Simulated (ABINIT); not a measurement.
Cu3O2:

```
CELL_PARAMETERS angstrom
-2.02298 2.02298 3.67362
2.02298 -2.02298 3.67362
2.02298 2.02298 -3.67362
ATOMIC_POSITIONS crystal
Cu 0.00000 0.00000 0.00000
Cu 0.75000 0.25000 0.50000
Cu 0.25000 0.75000 0.50000
O 0.50000 0.00000 0.50000
O 0.00000 0.50000 0.50000
```

The cell comes from a database or a generator and needn't be the stable form of this composition.

| Quantity | Value |
| --- | --- |
| Program | ABINIT 10.8.3 (patched build) |
| Task | relaxation of cell and atoms |
| Functional | LDA |
| Potentials or basis | JTH PAW LDA v2.0 |
| Cutoff | 707 eV |
| k mesh | 6 × 6 × 6 |
| Occupations | fermi-dirac, width 0.05 eV |
| Spin | no spin polarisation |

At the start: pressure -11.3 GPa; volume 12.03 Å³/atom.

Problem. Where does the relaxation end?

Solution. Over 6 steps the energy falls by 35.9 meV/atom and the volume is 11.03 Å³/atom (-8.3 %); space group I4/mmm (No. 139, to 0.05 Å).

The path:
```tsv
step	energy change (eV)	largest force (eV/Å)	pressure (GPa)	volume (Å³)
1	0.0000	0.0000	-11.28	60.14
2	-0.1225	0.0000	-6.14	58.08
3	-0.1696	0.0000	0.15	55.71
4	-0.1763	0.0000	0.10	55.45
5	-0.1793	0.0000	0.05	55.13
6	-0.1793	0.0000	0.00	55.14
```

Final structure:
```
Cu O
1.0
    -1.95827    1.95827    3.59478
     1.95827   -1.95827    3.59478
     1.95827    1.95827   -3.59478
Cu O
3 2
Direct
  0.00000 0.00000 0.00000
  0.75000 0.25000 0.50000
  0.25000 0.75000 0.50000
  0.50000 0.00000 0.50000
  0.00000 0.50000 0.50000
```

Caveat: the k mesh is coarse (spacing up to 0.37 Å⁻¹), so the values aren't converged; an odd number of electrons without spin polarisation forces a metal; a magnetic or distorted state may lie lower; the run has no spin polarisation; the atomic spheres overlap.

Timing: the LDA cell relaxation behind this (5 atoms in its input) took 7.3 min of wall time on 4 MPI ranks of Intel Xeon 6975P-C (Granite Rapids). Launch command: `mpirun --bind-to none -np 4 abinit run.abi > log 2>&1`. The host was shared with other jobs.
